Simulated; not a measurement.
# AlN: Se on a N site, part 2 of 4

What does Se on a N site do to the electrons of AlN (P6_3/mmc host)? The defect is relaxed in a supercell and its densities are compared with the perfect crystal's.

DFT PBE, scalar-relativistic, plane waves, PAW. Earlier steps stand in the parts before.

## Step 4: The neutral defect

File input.yaml:

```yaml
crystal:
  lattice:
    - [-4.968174, 2.868376, 4.187563]
    - [4.968174, -2.868376, 4.187563]
    - [4.968174, 8.605129, -4.187563]
  atoms:
    - { symbol: Al, position: [0.5710423046, 0.4048729348, 0.1666886024] }
    - { symbol: Al, position: [0.0179120847, 0.85103465, 0.1666963066] }
    - { symbol: Al, position: [0.8742571997, 0.2095394826, 0.3384217952] }
    - { symbol: Al, position: [0.375797955, 0.7053698507, 0.3358836474] }
    - { symbol: Al, position: [0.2071396369, 0.0409487136, 0.5042751835] }
    - { symbol: Al, position: [0.7112378002, 0.5436882552, 0.502634516] }
    - { symbol: Al, position: [0.5420163277, 0.8739059175, 0.6665420511] }
    - { symbol: Al, position: [0.0421747935, 0.3740687304, 0.6668565639] }
    - { symbol: Al, position: [0.8695594982, 0.7033576578, 0.8291082309] }
    - { symbol: Al, position: [0.3752991638, 0.2077494665, 0.8307474366] }
    - { symbol: Al, position: [0.2066037518, 0.5361743781, -0.0024881061] }
    - { symbol: Al, position: [0.7025511867, 0.0378198387, -0.0050225452] }
    - { symbol: Al, position: [0.0789000686, 0.3170535812, 0.1667069979], spin: 0.2 }
    - { symbol: Al, position: [0.6152791961, 0.8030327451, 0.1667010109] }
    - { symbol: Al, position: [0.4790979974, 0.1206467759, 0.3622780705], spin: 0.2 }
    - { symbol: Al, position: [0.9634500083, 0.6296427864, 0.3417982541] }
    - { symbol: Al, position: [0.7959221276, 0.9569577808, 0.5049628504] }
    - { symbol: Al, position: [0.2946333557, 0.4573255908, 0.5031329457] }
    - { symbol: Al, position: [0.1261178857, 0.7871132306, 0.6641000847] }
    - { symbol: Al, position: [0.6287101878, 0.2896946163, 0.6692762168] }
    - { symbol: Al, position: [0.4576685964, 0.618687037, 0.8284412184] }
    - { symbol: Al, position: [0.9582006902, 0.1208860252, 0.830272087] }
    - { symbol: Al, position: [0.7883411886, 0.4545477511, -0.0084083552] }
    - { symbol: Al, position: [0.2835298021, 0.9250478182, -0.0288987398], spin: 0.2 }
    - { symbol: Se, position: [0.2908262176, 0.1341521139, 0.1666860014], spin: 0.2 }
    - { symbol: "N", position: [0.7924969577, 0.6309831232, 0.1667037983] }
    - { symbol: "N", position: [0.6363338848, 0.9607140073, 0.3420237723] }
    - { symbol: "N", position: [0.1291635927, 0.4665569097, 0.3415485974] }
    - { symbol: "N", position: [0.961670493, 0.7965687415, 0.5040330046] }
    - { symbol: "N", position: [0.4640399657, 0.2972574475, 0.5090308842] }
    - { symbol: "N", position: [0.2936480461, 0.6253679237, 0.6665981603] }
    - { symbol: "N", position: [0.7937543777, 0.1254697415, 0.6668091674] }
    - { symbol: "N", position: [0.6243347352, 0.4592181969, 0.829343634] }
    - { symbol: "N", position: [0.1217189481, 0.9549140915, 0.8243556998] }
    - { symbol: "N", position: [0.9543172714, 0.2917055936, -0.0081360669] }
    - { symbol: "N", position: [0.4610403954, 0.7853941532, -0.008621125] }
    - { symbol: "N", position: [0.3810798622, 0.5590375215, 0.1666983334] }
    - { symbol: "N", position: [0.862820609, 0.0446504666, 0.1667033932] }
    - { symbol: "N", position: [0.7190470538, 0.3855748364, 0.3382452703] }
    - { symbol: "N", position: [0.2098322829, 0.8742021865, 0.3391114482] }
    - { symbol: "N", position: [0.0472988186, 0.2106732196, 0.5020995622] }
    - { symbol: "N", position: [0.5445185256, 0.7071872444, 0.5017779751] }
    - { symbol: "N", position: [0.3789135511, 0.0407873633, 0.6671581834] }
    - { symbol: "N", position: [0.8784526234, 0.5403234733, 0.6662187142] }
    - { symbol: "N", position: [0.711919455, 0.8752791127, 0.8313027484] }
    - { symbol: "N", position: [0.2094425183, 0.3721085917, 0.8316188741] }
    - { symbol: "N", position: [0.0374158039, 0.7017679198, -0.0057311034] }
    - { symbol: "N", position: [0.5475051963, 0.214028197, -0.0048615827] }
magnetization:
  spin_polarized: true
basis:
  ecutwfc: 420
  fft_grid_basis: typed
kpoints:
  mp_grid: { grid: [2, 2, 2] }
hamiltonian:
  xc: pbe
  pseudopotentials: { kind: paw }
scf:
  occupations: { method: gaussian, width: 0.05 }
output:
  forces: true
  stress: false
  eigenvalues: true
  bader: true
  write_density: true
  volumetric_format: npy
  populations: true
```

On the command line:

```
$ dft run input.yaml --threads 4 --pin off --max-ram 10240MiB --backend cpu --events-out ev --progress --plain --runs-dir out
```

The program printed:

```text
Warning: RAYON_NUM_THREADS=4 ignored (pool sized by the plan → 4); use --threads N
Engine: dft, x86_64-unknown-linux-gnu
Pseudopotentials: kind: paw
Pseudopotential: Al, paw, valence charge 3, recommended cutoff 420 eV (normal), Al.paw
Pseudopotential: Se, paw, valence charge 16, recommended cutoff 420 eV (normal), Se.paw
Pseudopotential: N, paw, valence charge 5, recommended cutoff 420 eV (normal), N.paw
Functional definition: PBE
  parameter kappa = 0.804
  parameter beta = 0.06672455060314922
  exchange = pbe_x(kappa = kappa, mu = beta*pi^2/3)
  correlation = pbe_c(beta = beta)
Crystal: 48 atoms, lattice volume = 477.402 Å³
Basis set: ecut = 420 eV, 9295 PW (Γ), exchange–correlation on 96×96×150 points (8 copies of the dense FFT grid, shifted against one another)
Bands: 150, of which v1, the nominal top of the filled ones, is band 102 counted from 1 (101 counted from 0)
Symmetry: 1 space group operations
Space group: P1 (ITA 1), of the structure as read, at distance tolerance 7.8e-5 Å
Magnetic group: BNS 1.1 (UNI 1), of the structure as read, at distance tolerance 7.8e-5 Å
k-points: 8
Non-local potential: Al, projectors of the file, l = 0: 2, l = 1: 2, l = 2: 1
Non-local potential: Se, projectors of the file, l = 0: 2, l = 1: 2, l = 2: 3, l = 3: 1
Non-local potential: N, projectors of the file, l = 0: 2, l = 1: 2, l = 2: 1
PAW form: soft (Blöchl's): semilocal exchange-correlation on the pseudo side does not see the compensation charge
PAW one-centre angular grid: Al, 110 points (default); XC on 64 Gauss nodes
PAW one-centre angular grid: Se, 590 points (default); XC on 64 Gauss nodes
PAW one-centre angular grid: N, 110 points (default); XC on 64 Gauss nodes
Initial density: superposition of atomic densities (chi_scale 0.1, normalization cell, long waves kept (reshape's long-wave potential 0.39 eV rms))
Starting moments: Σ|m| = 0.8 μB on 4 of 48 sites
Initial wavefunctions: pseudopotential atomic-orbital guess
Functional: x = pbe(κ = 0.804, μ = 0.2195149727645171), c = pbe(β = 0.06672455060314922)
SCF iter   1: F=—  HF=-27285.567384 eV  |F-HF|=—  |Δ(HF+E_count)|=         —  Δρ=6.71e-2 (↑6.67e-2 ↓6.71e-2)  dr2=1.04e2  dr2_m=6.46e-2  M=0.151 μB ∫|m|=0.200 μB  β_m=0.30  ethr=3.10e-3  ⟨swp⟩=6.5  Hψ=11235  notcnv=0  defer=278
preconditioner: auto → Resta (q_TF=auto, 2.366 Å⁻¹)  ε∞=3.6  [insulator: Δε(μ)=0.067 eV  Ē_g=14.554 eV  σ=0.050 eV  W_gap=0.56  n_scr=104 (ndim 8)  ℏωp=23.6 eV  f_vac=0.000  D(μ)=5.33/eV (n_scr^D=26)  ε∞_Penn≈3.6]
spin=Collinear: Resta preconditioning applied to the charge; magnetization (m = ρ↑ − ρ↓) channel mixes plain (no charge-response kernel on spin).
SCF iter   2: F=—  HF=-27261.648079 eV  |F-HF|=—  |Δ(HF+E_count)|=    2.39e1  Δρ=3.25e-2 (↑3.22e-2 ↓3.25e-2)  dr2=2.59e1  dr2_m=3.19e-2  M=0.136 μB ∫|m|=0.177 μB  β_m=0.30  ethr=3.10e-3  ⟨swp⟩=3.0  Hψ=4478  notcnv=0  defer=678
preconditioner: auto → Kerker (q_TF=auto, 2.366 Å⁻¹)  [metal: Δε(μ)=0.030 eV  Ē_g=13.938 eV  σ=0.050 eV  W_gap=0.33  n_scr=104 (ndim 8)  ℏωp=23.6 eV  f_vac=0.000  D(μ)=4.36/eV (n_scr^D=18)]
spin=Collinear: Kerker preconditioning applied to the charge; magnetization (m = ρ↑ − ρ↓) channel mixes plain (no charge-response kernel on spin).
[... 5 lines left out ...]
spin-set hold released at iteration 6 (site moments contracting): the magnetisation degrees of freedom join the quasi-Newton model from the next iteration; the mixer history was flushed
[... 2 lines left out ...]
spin=Collinear: Resta preconditioning applied to the charge; magnetization (m = ρ↑ − ρ↓) channel mixes plain (no charge-response kernel on spin).
[... 6 lines left out ...]
SCF iter  14: F=—  HF=-27253.954578 eV  |F-HF|=—  |Δ(HF+E_count)|=   5.46e-7  Δρ=2.20e-6 (↑2.12e-6 ↓2.20e-6)  dr2=1.13e-8  dr2_m=1.78e-8  M=0.001 μB ∫|m|=0.001 μB  β_m=0.97  ethr=3.74e-11  ⟨swp⟩=5.1  Hψ=8095  notcnv=0
SCF iter  15: F=—  HF=-27253.954579 eV  |F-HF|=—  |Δ(HF+E_count)|=   2.82e-7  Δρ=9.85e-7 (↑9.85e-7 ↓8.87e-7)  dr2=8.32e-9  dr2_m=1.90e-9  M=0.000 μB ∫|m|=0.000 μB  β_m=0.90  ethr=5.59e-12  ⟨swp⟩=5.1  Hψ=8136  notcnv=0
SCF iter  16: F=-27253.954579 eV  HF=-27253.954579 eV  |F-HF|=1.20e-9  |Δ(HF+E_count)|=   2.95e-8  Δρ=4.59e-7 (↑3.78e-7 ↓4.59e-7)  dr2=2.78e-9  dr2_m=1.72e-10  M=0.000 μB ∫|m|=0.000 μB  ethr=4.10e-12  ⟨swp⟩=3.4  Hψ=5432  notcnv=0
SCF 1 converged in 16 iterations: F = -27253.954579 eV  dr2 = 2.78e-9
WARN: the starting moments were not kept: the SCF closed with an absolute magnetisation of 1.4e-4 μB, where they sum to 0.8 μB in size (4 sites). That is at most 0.1 of that sum. Measured as dr2_m measures the in/out step, that magnetisation stands 1.2e-9 eV from none, at or under the dr2_threshold of 1.0e-7 eV: it is no larger than a step whose dr2_m would equal this threshold. The system may hold no moment; this SCF shows only that its start led to no more than that. To try another start: raise the starting moments (crystal.atoms[].spin, magnetization.per_species, magnetization.initial_magnetization, or on a non-collinear deck that types none of these the spinor_matrix: blocks that start its atoms; where the total moment is fixed, keep their sum and leave initial_magnetization as it is; typed ones take the place of any that the run laid by itself, positive ones on a crystal's lanthanoids without a Hubbard term where scf.initial_density.shell_occupations: [] is typed) or, if the notice of its spin-set hold's release reads "site moments contracting" or "site moments show no strong build", lengthen the hold (scf.mixing.spin_hold: { on: { confirm: 4 } }). Each may lead to a state that holds a moment. A second SCF, from the converged charge density, with the starting moments and any scf.initial_density.shell_occupations laid on it anew, would have followed, and was not run: the deck does not ask for one (magnetization.retry_lost_moments is false, the default). To let it run, set magnetization.retry_lost_moments: true and run the deck again, where that key's refused combinations let it; where memory then withholds it, that run's warning says so.
SCF converged after 16 iterations
Magnetization: 0.0001 μB (101.5000 up, 101.5000 down)
Absolute magnetization: 0.0001 μB (∫|ρ↑−ρ↓|, with the PAW one-centre terms)
Spin contamination: 0.0000 ħ² per cell (⟨S²⟩ above its minimum at these occupations)
Per-site moments (μB) at R_I (Å): [(-8.241407114836763e-7, 0.7731622111445982), (-8.43421943393277e-7, 0.7696032292129635), (-7.018903717784019e-8, 0.7847022166824446), (-6.368292458990154e-8, 0.7822756054698295), (-5.500685199686336e-8, 0.7802159746667846), (-1.4508290378282765e-8, 0.7802250632035663), (-1.4002801200561607e-8, 0.7809013435762494), (-1.4066175629261375e-8, 0.7808844347357546), (-5.51071505876283e-8, 0.7802090891726862), (-1.4436780080070871e-8, 0.7802370986152797), (-6.357907817079155e-8, 0.7822801584891722), (-7.023997272665357e-8, 0.7847230524657685), (2.326092258520265e-6, 0.7553571042650169), (1.3760051818807005e-6, 0.7879808922822206), (-9.77682160016734e-8, 0.7537780153613197), (2.449517928426825e-7, 0.7756139624605597), (-9.388162620903246e-8, 0.7717392194083684), (9.762644979223178e-7, 0.7800698501504665), (-2.991467194064904e-8, 0.7730003969522413), (-3.014174231680687e-8, 0.7730058830098164), (-9.406674605413295e-8, 0.7717243586659344), (9.765634859392927e-7, 0.780109010923771), (2.4412113212744873e-7, 0.7756256773855271), (-9.880705443900326e-8, 0.7537662614025049), (-3.4500200708381127e-7, 0.9337996705372617), (2.5250378104221944e-6, 0.7696032292129635), (-3.7483756582575844e-7, 0.7557372933616145), (4.004090109680802e-6, 0.7553571042650169), (1.0330692032270687e-7, 0.7718608678589197), (2.7152111470165155e-7, 0.7537780153613197), (7.492104800982898e-7, 0.7767066282197165), (7.493853626590043e-7, 0.776691293091165), (1.0355552915149999e-7, 0.7718547190452454), (2.70840986784823e-7, 0.7537662614025049), (4.00490627639344e-6, 0.755357792778872), (-3.764608389890636e-7, 0.7557389596969373), (-1.1962588986395342e-7, 0.7822756054698295), (-9.201372434063394e-8, 0.792025260422881), (6.80947742346323e-7, 0.7802250632035663), (4.992477074138555e-7, 0.7868002979788151), (-3.435422870684131e-8, 0.7802159746667846), (7.187148068636422e-9, 0.7814505423995508), (3.6408192207757636e-7, 0.7809013435762494), (3.649289394658175e-7, 0.7808844347357546), (-3.497661367596414e-8, 0.7802090891726862), (7.32117873257605e-9, 0.7814449675580534), (4.975497480880684e-7, 0.7867976526070469), (6.795974543175642e-7, 0.7802370986152797)]
Free energy (F): -27253.954579 eV
Harris-Foulkes:  -27253.954579 eV  (|F-HF|=1.20e-9)
Internal energy: -27253.952771 eV  (E = F + TS)
E sigma→0 (E₀):  -27253.953675 eV
Entropy (-TS):   -0.001807 eV (-0.038 meV/atom)
Fermi energy:    12.997271 eV
--- Per-component energies (eV) ---
  E_band       = 186.998775
  E_kinetic    = 3866.158422
  E_local      = -7725.928046  (includes V_loc(G=0)·N_el)
  E_nonlocal   = 679.457471
  E_hartree    = 3159.942226
  E_xc         = -2507.208252
  E_vxc        = -2639.438005  (∫ρ·V_xc dr)
  E_paw        = -16062.495077  (= ΣΔE_a)
  E_vpaw       = -313.136535  (= ΣTr[D̂ρ^β])
  E_aug_tail   = 0.001629  (compensation charges beyond the density's cutoff)
  E_ewald      = -8663.881143
  E_smearing   = -0.001807  (= −TS)
  E_closure    = -0.000000  (closes the sum)
  Σ components = -27253.954579   (vs F -27253.954579, Δ=0.00e0)
--- Forces (eV/Å), atoms counted from 1 ---
  atom   1  Al     0.00494114    -0.00206752     0.01665660
  atom   2  Al    -0.00427933     0.00221309    -0.00925558
  atom   3  Al     0.00576283    -0.00640213     0.00421622
  atom   4  Al     0.00066292    -0.00554732    -0.00823774
  atom   5  Al     0.00229810     0.00014652    -0.00970097
  atom   6  Al     0.00544663    -0.00213417     0.00749937
  atom   7  Al    -0.00088913     0.00176199    -0.00162778
  atom   8  Al    -0.00204016     0.00037910    -0.00156185
  atom   9  Al     0.00057151    -0.00209420    -0.00902867
  atom  10  Al     0.00376770    -0.00319367     0.00667808
  atom  11  Al     0.00466713     0.00308909    -0.00850973
  atom  12  Al     0.00914234    -0.00158958     0.00447580
  atom  13  Al     0.00234624    -0.00167645     0.00477723
  atom  14  Al    -0.04015787     0.02366896    -0.00688936
  atom  15  Al     0.01125724    -0.00386910    -0.00248975
  atom  16  Al    -0.00705359    -0.00750127     0.00097803
  atom  17  Al    -0.00840865     0.00845382    -0.00014640
  atom  18  Al    -0.00270837     0.00058349     0.00147776
  atom  19  Al    -0.00090187    -0.00829213     0.00052237
  atom  20  Al     0.00755279     0.00515997     0.00029161
  atom  21  Al    -0.01128137     0.00169714     0.00002051
  atom  22  Al    -0.00243957     0.00253803     0.00176412
  atom  23  Al     0.00113466     0.01110503     0.00096733
  atom  24  Al     0.00947571    -0.00774629    -0.00257402
  atom  25  Se    -0.01263891     0.00683407    -0.00907174
  atom  26  N      0.02752146    -0.01724725     0.00295395
  atom  27  N      0.00542446    -0.01666423     0.00180866
  atom  28  N     -0.00481251     0.01390211    -0.00132980
  atom  29  N      0.00124059     0.00330982    -0.00037403
  atom  30  N     -0.01125705    -0.00300523     0.00117041
  atom  31  N      0.00110430    -0.00008753    -0.00096434
  atom  32  N      0.00098500    -0.00151883    -0.00111680
  atom  33  N     -0.00142980    -0.00221378    -0.00032759
  atom  34  N     -0.00166231     0.01033135     0.00098727
  atom  35  N     -0.01481533    -0.00405630    -0.00080872
  atom  36  N      0.01759049     0.00268546     0.00093376
  atom  37  N     -0.00345731     0.00182882     0.00812294
  atom  38  N     -0.00612540     0.00354584     0.00828513
  atom  39  N      0.00404245     0.00700393    -0.00792392
  atom  40  N      0.00746096     0.01373396     0.00417744
  atom  41  N      0.00731871     0.00196310    -0.00346117
  atom  42  N      0.00367346    -0.00120852     0.00648670
  atom  43  N     -0.00084707     0.00286332     0.00139349
  atom  44  N     -0.00216031    -0.00034973     0.00041183
  atom  45  N      0.00164140    -0.00815219    -0.00422903
  atom  46  N      0.00314564    -0.00214896     0.00636331
  atom  47  N     -0.00675441    -0.01302078     0.00422412
  atom  48  N     -0.00401377    -0.00703581    -0.00801735
  max |Σ_I F_I| component: 4.18e-5 eV/Å
--- Band table (eV; the first three rows and the last of 16) ---
[... 4 lines left out ...]
--- Löwdin populations: 48 sites ---
  site symbol       q [e]    m [muB]
     0     Al      2.0128    -0.0000
     1     Al      2.0133    -0.0000
     2     Al      1.8908     0.0000
     3     Al      1.8905     0.0000
     4     Al      1.8878    -0.0000
     5     Al      1.8886    -0.0000
     6     Al      1.8789    -0.0000
     7     Al      1.8789    -0.0000
     8     Al      1.8878    -0.0000
     9     Al      1.8886    -0.0000
    10     Al      1.8905     0.0000
    11     Al      1.8908     0.0000
    12     Al      2.0409     0.0000
    13     Al      1.8913     0.0000
    14     Al      1.9931    -0.0000
    15     Al      1.8970     0.0000
    16     Al      1.8788    -0.0000
    17     Al      1.8698     0.0000
    18     Al      1.8813     0.0000
    19     Al      1.8813     0.0000
    20     Al      1.8788    -0.0000
    21     Al      1.8698     0.0000
    22     Al      1.8970     0.0000
    23     Al      1.9931    -0.0000
    24     Se     16.1499     0.0000
    25      N      6.0497     0.0000
    26      N      6.0529    -0.0000
    27      N      6.0488     0.0000
    28      N      6.0583     0.0000
    29      N      6.0565     0.0000
    30      N      6.0513     0.0000
    31      N      6.0513     0.0000
    32      N      6.0583     0.0000
    33      N      6.0565     0.0000
    34      N      6.0488     0.0000
    35      N      6.0529    -0.0000
    36      N      6.0320    -0.0000
    37      N      6.0268    -0.0000
    38      N      6.0338     0.0000
    39      N      6.0317     0.0000
    40      N      6.0475    -0.0000
    41      N      6.0456    -0.0000
    42      N      6.0484     0.0000
    43      N      6.0484     0.0000
    44      N      6.0475    -0.0000
    45      N      6.0456    -0.0000
    46      N      6.0317     0.0000
    47      N      6.0338     0.0000
  spilling = 0.009460 (of n_electrons = 203.000000)
--- Bader charges: 48 sites ---
  site symbol  charge [e]  shift [e]    m [muB]
     0     Al      2.4222     0.0011     0.0000
     1     Al      2.4148     0.0011     0.0000
     2     Al      2.4606     0.0011     0.0000
     3     Al      2.4608     0.0011     0.0000
     4     Al      2.4605     0.0012     0.0000
     5     Al      2.4604     0.0012     0.0000
     6     Al      2.4655     0.0011     0.0000
     7     Al      2.4654     0.0011     0.0000
     8     Al      2.4605     0.0012     0.0000
     9     Al      2.4604     0.0012     0.0000
    10     Al      2.4608     0.0011     0.0000
    11     Al      2.4607     0.0011     0.0000
    12     Al      2.3915     0.0014     0.0000
    13     Al      2.4558     0.0011     0.0000
    14     Al      2.4169     0.0013     0.0000
    15     Al      2.4560     0.0011     0.0000
    16     Al      2.4661     0.0013     0.0000
    17     Al      2.4673     0.0012     0.0000
    18     Al      2.4666     0.0013     0.0000
    19     Al      2.4666     0.0013     0.0000
    20     Al      2.4661     0.0013     0.0000
    21     Al      2.4673     0.0012     0.0000
    22     Al      2.4560     0.0011     0.0000
    23     Al      2.4169     0.0013     0.0000
    24     Se     -1.8062     0.0001     0.0000
    25      N     -2.5228     0.0013     0.0000
    26      N     -2.4985     0.0016     0.0000
    27      N     -2.5162     0.0016     0.0000
    28      N     -2.4875     0.0014     0.0000
    29      N     -2.4862     0.0016     0.0000
    30      N     -2.4799     0.0012     0.0000
    31      N     -2.4799     0.0012     0.0000
    32      N     -2.4874     0.0014     0.0000
    33      N     -2.4862     0.0016     0.0000
    34      N     -2.5161     0.0016     0.0000
    35      N     -2.4985     0.0016     0.0000
    36      N     -2.4443     0.0011     0.0000
    37      N     -2.4653     0.0010     0.0000
    38      N     -2.4560     0.0010     0.0000
    39      N     -2.4685     0.0010     0.0000
    40      N     -2.4686     0.0012     0.0000
    41      N     -2.4690     0.0011     0.0000
    42      N     -2.4732     0.0012     0.0000
    43      N     -2.4732     0.0012     0.0000
    44      N     -2.4687     0.0012     0.0000
    45      N     -2.4689     0.0011     0.0000
    46      N     -2.4685     0.0010     0.0000
    47      N     -2.4560     0.0010     0.0000
  estimated error of the sums over rays = 5.2e-4 e
```

Wall time 2.6 min (4 threads of Intel Xeon 6975P-C (Granite Rapids), shared host); peak memory 2.2 GiB.

Density of the defect cell less that of the perfect one in a lattice plane of the grid's cell (edges 7.10 and 7.10 Å, at 0.167 of the third edge), which holds Al and Se and N.

Ten even steps from ' ' (-0.60 e/Å³) to '@' (31.00 e/Å³):
```
                                                
                                                
                                                
                                                
                                                
                                                
                                                
                                                
                                                
                                                
                                                
                                                
                                                
                                                
                                                
              ::..                              
            ==@@++                              
            ==**::                              
                                                
                                                
```
Columns run along the first of these edges and rows up along the second, over one cell in 24 and 20 even steps from the bottom left corner. Atoms in the plane (fractional): Al at (0.57, 0.40), Al at (0.02, 0.85), Al at (0.08, 0.32), Al at (0.62, 0.80), Se at (0.29, 0.13), N at (0.79, 0.63), N at (0.38, 0.56), N at (0.86, 0.04).

(Continued in part 3 of 4.)
